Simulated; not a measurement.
# CrSi4Mo: a closer look at a trial structure, part 3 of 4

Aim: for this structure of CrSi4Mo, compute bands, density of states and charges, tighten the relaxation, test it by its phonons and repeat the electronic structure at other levels of theory.

DFT PBE, scalar-relativistic, plane waves, PAW. The steps go on from the part before.

**6. Phonons on a q mesh**

Contents of input.yaml:

```yaml
crystal:
  lattice:
    - [3.1561173015, 0.0, 0.0]
    - [0.0, 3.1561173015, 0.0]
    - [0.0, 0.0, 7.70941541]
  atoms:
    - { symbol: Cr, position: [0.5, 0.5, 0.5] }
    - { symbol: Si, position: [0.0, 0.0, 0.657865232] }
    - { symbol: Si, position: [0.5, 0.5, 0.1723309921] }
    - { symbol: Si, position: [0.0, 0.0, 0.342134768] }
    - { symbol: Si, position: [0.5, 0.5, 0.8276690079] }
    - { symbol: Mo, position: [0.0, 0.0, 0.0] }
basis:
  ecutwfc: 420
kpoints:
  mp_grid: { grid: [12, 12, 6] }
hamiltonian:
  xc: pbe
scf:
  occupations: { method: fermi_dirac, width: 0.15 }
output:
  eigenvalues: true
phonons:
  method: dfpt
  eigenvectors: true
  qmesh: [2, 2, 1]
  temperatures: { t_max: 1000, t_step: 100 }
  qpath:
    path:
      - [[0.0, 0.0, 0.0], [0.0, 0.5, 0.0], [0.5, 0.5, 0.0], [0.0, 0.0, 0.0], [0.0, 0.0, 0.5], [0.0, 0.5, 0.5], [0.5, 0.5, 0.5], [0.0, 0.0, 0.5]]
      - [[0.0, 0.5, 0.0], [0.0, 0.5, 0.5]]
      - [[0.5, 0.5, 0.0], [0.5, 0.5, 0.5]]
    npoints: 8
```

Run with:

```sh
> dft run input.yaml --threads 1 --pin off --max-ram 2560MiB --backend cpu --events-out ev --progress --plain --runs-dir out
```

The log of the run:

```text
Warning: RAYON_NUM_THREADS=1 ignored (pool sized by the plan → 1); use --threads N
band count auto-derived: 29 (N_el = 44.0; filled up to band 22; 28 by the electrons, moments and atoms)
Engine: dft, x86_64-unknown-linux-gnu
Pseudopotentials: kind: paw
Pseudopotential: Cr, paw, valence charge 14, recommended cutoff 420 eV (normal), Cr.paw
Pseudopotential: Si, paw, valence charge 4, recommended cutoff 420 eV (normal), Si.paw
Pseudopotential: Mo, paw, valence charge 14, recommended cutoff 420 eV (normal), Mo.paw
Functional definition: PBE
  parameter kappa = 0.804
  parameter beta = 0.06672455060314922
  exchange = pbe_x(kappa = kappa, mu = beta*pi^2/3)
  correlation = pbe_c(beta = beta)
Crystal: 6 atoms, lattice volume = 76.794 Å³
Basis set: ecut = 420 eV, 1521 PW (Γ), exchange–correlation on 48×48×108 points (8 copies of the dense FFT grid, shifted against one another)
Bands: 29, of which v1, the nominal top of the filled ones, is band 22 counted from 1 (21 counted from 0)
Symmetry: 16 space group operations
k-points: 112 of 864
Non-local potential: Cr, projectors of the file, l = 0: 3, l = 1: 2, l = 2: 3, l = 3: 1
Non-local potential: Si, projectors of the file, l = 0: 2, l = 1: 2, l = 2: 2
Non-local potential: Mo, projectors of the file, l = 0: 3, l = 1: 2, l = 2: 2, l = 3: 1
PAW form: soft (Blöchl's): semilocal exchange-correlation on the pseudo side does not see the compensation charge
PAW one-centre angular grid: Cr, 590 points (default); XC on 64 Gauss nodes
PAW one-centre angular grid: Si, 110 points (default); XC on 64 Gauss nodes
PAW one-centre angular grid: Mo, 590 points (default); XC on 64 Gauss nodes
Initial density: superposition of atomic densities (neutral atoms: chi_scale 0, normalization atom), corrected by the library's trained network
Initial wavefunctions: pseudopotential atomic-orbital guess
Functional: x = pbe(κ = 0.804, μ = 0.2195149727645171), c = pbe(β = 0.06672455060314922)
SCF iter   1: F=—  HF=-10879.534391 eV  |F-HF|=—  |Δ(HF+E_count)|=         —  Δρ=5.80e-3  dr2=4.27e-2  ethr=1.77e-3  ⟨swp⟩=6.2  Hψ=14336  notcnv=0
preconditioner: auto → Kerker (q_TF=auto, 2.486 Å⁻¹)  [metal: Δε(μ)=0.063 eV  Ē_g=7.037 eV  σ=0.150 eV  W_gap=0.10  n_scr=18 (ndim 8)  ℏωp=22.4 eV  f_vac=0.000  D(μ)=0.92/eV (n_scr^D=2)]
SCF iter   2: F=—  HF=-10879.532164 eV  |F-HF|=—  |Δ(HF+E_count)|=   2.23e-3  Δρ=3.38e-3  dr2=2.01e-2  ethr=9.69e-5  ⟨swp⟩=1.0  Hψ=4146  notcnv=0
SCF iter   3: F=—  HF=-10879.530347 eV  |F-HF|=—  |Δ(HF+E_count)|=   1.82e-3  Δρ=7.28e-4  dr2=4.48e-4  ethr=4.57e-5  ⟨swp⟩=1.3  Hψ=3306  notcnv=0
SCF iter   4: F=—  HF=-10879.530291 eV  |F-HF|=—  |Δ(HF+E_count)|=   5.62e-5  Δρ=1.79e-4  dr2=1.37e-4  ethr=1.02e-6  ⟨swp⟩=2.5  Hψ=4848  notcnv=0
SCF iter   5: F=—  HF=-10879.530274 eV  |F-HF|=—  |Δ(HF+E_count)|=   1.61e-5  Δρ=5.71e-5  dr2=9.24e-6  ethr=3.12e-7  ⟨swp⟩=1.3  Hψ=3401  notcnv=0
SCF iter   6: F=—  HF=-10879.530275 eV  |F-HF|=—  |Δ(HF+E_count)|=   9.54e-7  Δρ=3.56e-5  dr2=2.05e-6  ethr=2.10e-8  ⟨swp⟩=2.0  Hψ=4174  notcnv=0
SCF iter   7: F=—  HF=-10879.530277 eV  |F-HF|=—  |Δ(HF+E_count)|=   1.46e-6  Δρ=5.78e-6  dr2=3.23e-8  ethr=4.65e-9  ⟨swp⟩=1.3  Hψ=3289  notcnv=0
SCF iter   8: F=—  HF=-10879.530277 eV  |F-HF|=—  |Δ(HF+E_count)|=   2.94e-9  Δρ=1.06e-6  dr2=1.15e-9  ethr=7.34e-11  ⟨swp⟩=2.0  Hψ=4478  notcnv=0
SCF iter   9: F=—  HF=-10879.530277 eV  |F-HF|=—  |Δ(HF+E_count)|=  1.93e-10  Δρ=2.38e-7  dr2=4.67e-11  ethr=2.61e-12  ⟨swp⟩=2.3  Hψ=5140  notcnv=0
SCF iter  10: F=-10879.530277 eV  HF=-10879.530277 eV  |F-HF|=0.00e0  |Δ(HF+E_count)|=  3.64e-12  Δρ=4.10e-8  dr2=9.90e-13  ethr=1.00e-12  ⟨swp⟩=5.0  Hψ=12748  notcnv=0
SCF 1 converged in 10 iterations: F = -10879.530277 eV  dr2 = 9.90e-13
phonons: the bands overlap, so this run is a metal and interpolates without the dipole-dipole term. If the crystal is really an insulator or semiconductor, its LO-TO splitting is missing
NSCF: frozen V_eff on 112 k-points
WARN: eigensolver did not converge in 2 slots of this pass, the one above among them; of largest residual over every band (k=47): 1 band(s) unlocked (lowest unlocked band 28, counted from 0; max residual 6.90e-6 eV among the unlocked bands, 6.90e-6 eV over every band); of lowest unlocked band (k=47): band 28
NSCF: frozen V_eff on 196 k-points
DFPT response loops at q = (0, 0, 0) (fractional): preconditioner auto → Kerker (q_TF=auto, 2.486 Å⁻¹) (partly filled bands, converged f_vac=0.000); β = 1.00, the filter's whole step (`scf.mixing.beta` (0.50) is not read by the response loops under this deck's `scf.mixing.preconditioner`; to damp them name `kerker` or `kerker_dos`, under which they read `scf.mixing.beta`, and type it under 1.00, their step now; both keys bind the ground state too); Broyden in place of MSR1
NSCF: frozen V_eff on 392 k-points
DFPT response loops at q = (0, -0.5, 0) (fractional): mixed as the last ones told, above
NSCF: frozen V_eff on 392 k-points
DFPT response loops at q = (-0.5, -0.5, 0) (fractional): mixed as the last ones told, above
SCF converged after 10 iterations
Free energy (F): -10879.530277 eV
Harris-Foulkes:  -10879.530277 eV  (|F-HF|=0.00e0)
Internal energy: -10879.451773 eV  (E = F + TS)
E sigma→0 (E₀):  -10879.491025 eV
Entropy (-TS):   -0.078503 eV (-13.084 meV/atom)
Fermi energy:    15.359583 eV
--- Per-component energies (eV) ---
  E_band       = -185.898143
  E_kinetic    = 964.674964
  E_local      = -2926.876407  (includes V_loc(G=0)·N_el)
  E_nonlocal   = 321.379870
  E_hartree    = 1228.071475
  E_xc         = -553.027168
  E_vxc        = -606.643399  (∫ρ·V_xc dr)
  E_paw        = -6447.889714  (= ΣΔE_a)
  E_vpaw       = -394.576569  (= ΣTr[D̂ρ^β])
  E_aug_tail   = 0.000414  (compensation charges beyond the density's cutoff)
  E_ewald      = -3465.785206
  E_smearing   = -0.078503  (= −TS)
  E_closure    = 0.000000  (closes the sum)
  Σ components = -10879.530277   (vs F -10879.530277, Δ=0.00e0)
--- Band table (eV; the first three rows and the last of 112) ---
  k-point 0: bands = ["-56.1424", "-45.2945", "-27.5551", "-27.5551", "-27.4291", "-19.4929", "-19.3427", "-19.3427", "1.6768", "3.5171", "5.1937", "9.2819", "12.0062", "12.0117", "13.0539", "13.0539", "13.1585", "13.4776", "14.8917", "14.8917", "14.9032", "14.9032", "15.3025", "16.0289", "18.4161", "18.6748", "18.7581", "18.9789", "18.9789"]
  k-point 1: bands = ["-56.1424", "-45.2945", "-27.5550", "-27.5550", "-27.4292", "-19.4929", "-19.3427", "-19.3427", "1.7482", "3.2507", "5.5515", "8.9019", "12.0209", "12.3325", "13.0996", "13.0996", "13.1397", "13.5128", "14.3824", "14.3824", "15.3032", "15.4953", "15.4953", "16.0279", "17.8664", "18.4366", "18.4366", "18.8683", "19.2395"]
  k-point 2: bands = ["-56.1424", "-45.2945", "-27.5550", "-27.5550", "-27.4292", "-19.4930", "-19.3427", "-19.3427", "1.9574", "2.7713", "6.3035", "8.0953", "12.0400", "12.9074", "13.1016", "13.2255", "13.2255", "13.5797", "13.9715", "13.9715", "15.3046", "16.0260", "16.1632", "16.1632", "17.4429", "17.6576", "17.6576", "18.7151", "19.1593"]
  k-point 111: bands = ["-56.1336", "-45.2516", "-27.6105", "-27.6105", "-27.4157", "-19.5896", "-19.5896", "-19.4230", "6.4713", "6.8190", "8.8325", "8.8325", "9.3680", "9.3923", "9.4949", "9.4949", "12.4053", "12.6922", "12.6922", "12.8577", "13.8128", "13.8128", "15.5075", "16.2880", "16.2986", "17.9179", "17.9858", "18.3220", "18.5438"]
--- Phonons (Γ-DFPT): 8 representative perturbations + reference (Σ response iterations 24) ---
  ASR residual: 5.831e-4 → 0.000e0 eV/Å²; symmetrization residual: 6.316e-6 eV/Å²
  ASR residual per site (eV/Å²): 5.65e-4 2.07e-5 1.91e-5 2.07e-5 1.91e-5 5.83e-4
  Γ frequencies (cm⁻¹): 0.00 0.00 0.00 211.80 211.80 219.92 219.92 268.16 277.18 277.18 322.71 322.71 325.09 333.50 333.50 366.67 391.30 470.22
--- Phonons (arbitrary-q DFPT): 3 irreducible q on the 2×2×1 mesh ---
  q = [0.0000, 0.0000, 0.0000] (star 1, of the zone-centre solve; hermiticity 6.94e-7, symmetrization 1.34e-13): -0.00 -0.00 0.00 211.80 211.80 219.92 219.92 268.16 277.18 277.18 322.71 322.71 325.09 333.50 333.50 366.67 391.30 470.22
  q = [0.0000, -0.5000, 0.0000] (star 2, 12 solved perturbations on 196 of 864 k-point pairs; hermiticity 4.33e-7, symmetrization 9.00e-15): 198.53 209.23 219.71 231.93 238.33 247.07 249.46 261.69 269.64 276.41 283.68 304.47 310.01 354.30 354.39 366.92 433.00 478.25
  q = [-0.5000, -0.5000, 0.0000] (star 1, 8 solved perturbations in 1232 linear systems a pass and spin channel, the states on 196 of 864 k-point pairs; hermiticity 4.87e-7, symmetrization 5.67e-13): 206.59 206.59 208.85 238.95 238.95 278.85 281.54 281.54 294.53 294.53 300.81 311.70 371.75 393.20 393.20 393.60 393.60 430.53
  sum rule: each row above includes the acoustic sum rule's correction from the zone centre's row sums; it moved no ω² by more than (1.72 cm⁻¹)²
  mesh force constants: q→R imaginary residual 7.04e-18; ASR residual 5.831e-4 → 0.000e0 eV/Å²; symmetrization residual 4.441e-15 eV/Å²
  interpolated dispersion: 75 rows × 18 modes
  density of states and harmonic sums: on the 20×20×8 q-mesh, interpolated from the force constants of a 2×2×1 supercell (no non-analytic term)
  largest difference from the sums on the solved wave vectors: F 1.19e-1 eV, S 1.84e-4 and C_V 6.45e-5 eV/K
  zero-point energy: 0.324539 eV/cell   skipped modes (ω ≤ 0): 3   left out of the sums: 5.21e-5 of the cell's modes: C_V's classical limit lies that fraction below 3 k_B per atom; for a crystal, a wire or a layer, F and S can be off by more, and a phonons.interpolated_qmesh denser along its periods is the remedy for the sampling
```

Wall time 17 min (1 thread of Intel Xeon at 2.70GHz, shared host); peak memory 1.4 GiB.

From phbands.tsv, interpolated from the 2×2×1 mesh, the frequencies at the labelled points (cm⁻¹; i: imaginary):

```
point                                                              frequencies
    X  198 209 220 232 238 247 250 262 270 276 284 304 310 354 354 367 433 478
    M  207 207 209 239 239 279 282 282 294 294 301 312 372 393 393 394 394 430
    Z  105 105 143 143 172 192 252 252 276 276 326 326 329 329 331 351 408 470
    R  198 208 218 233 246 258 259 261 272 274 282 286 295 303 405 405 418 464
    A  210 212 212 241 241 279 279 289 292 292 300 300 374 391 391 396 396 431
```

Phonon density of states in bins of 20 cm⁻¹:

(bin centre (cm⁻¹), share of modes (%)): (10, 0.0), (30, 0.0), (50, 0.1), (70, 0.2), (90, 0.4), (110, 0.6), (130, 0.9), (150, 1.4), (170, 2.2), (190, 4.3), (210, 8.4), (230, 10.4), (250, 9.3), (270, 10.9), (290, 10.4), (310, 8.1), (330, 4.9), (350, 5.6), (370, 6.2), (390, 6.2), (410, 3.6), (430, 0.8), (450, 1.9), (470, 3.4)

phthermo.tsv, divided by the number of atoms:

```
T (K)  F_vib (meV)  S (k_B)  C_V (k_B)
    0         54.1     0.00       0.00
  100         53.3     0.36       0.93
  200         45.7     1.42       2.10
  300         29.2     2.37       2.54
  400          5.4     3.13       2.73
  500        -24.3     3.75       2.82
  600        -58.9     4.27       2.87
  700        -97.7     4.71       2.91
  800       -140.0     5.10       2.93
  900       -185.5     5.45       2.94
 1000       -233.8     5.76       2.95
```

[end of part 3 of 4]
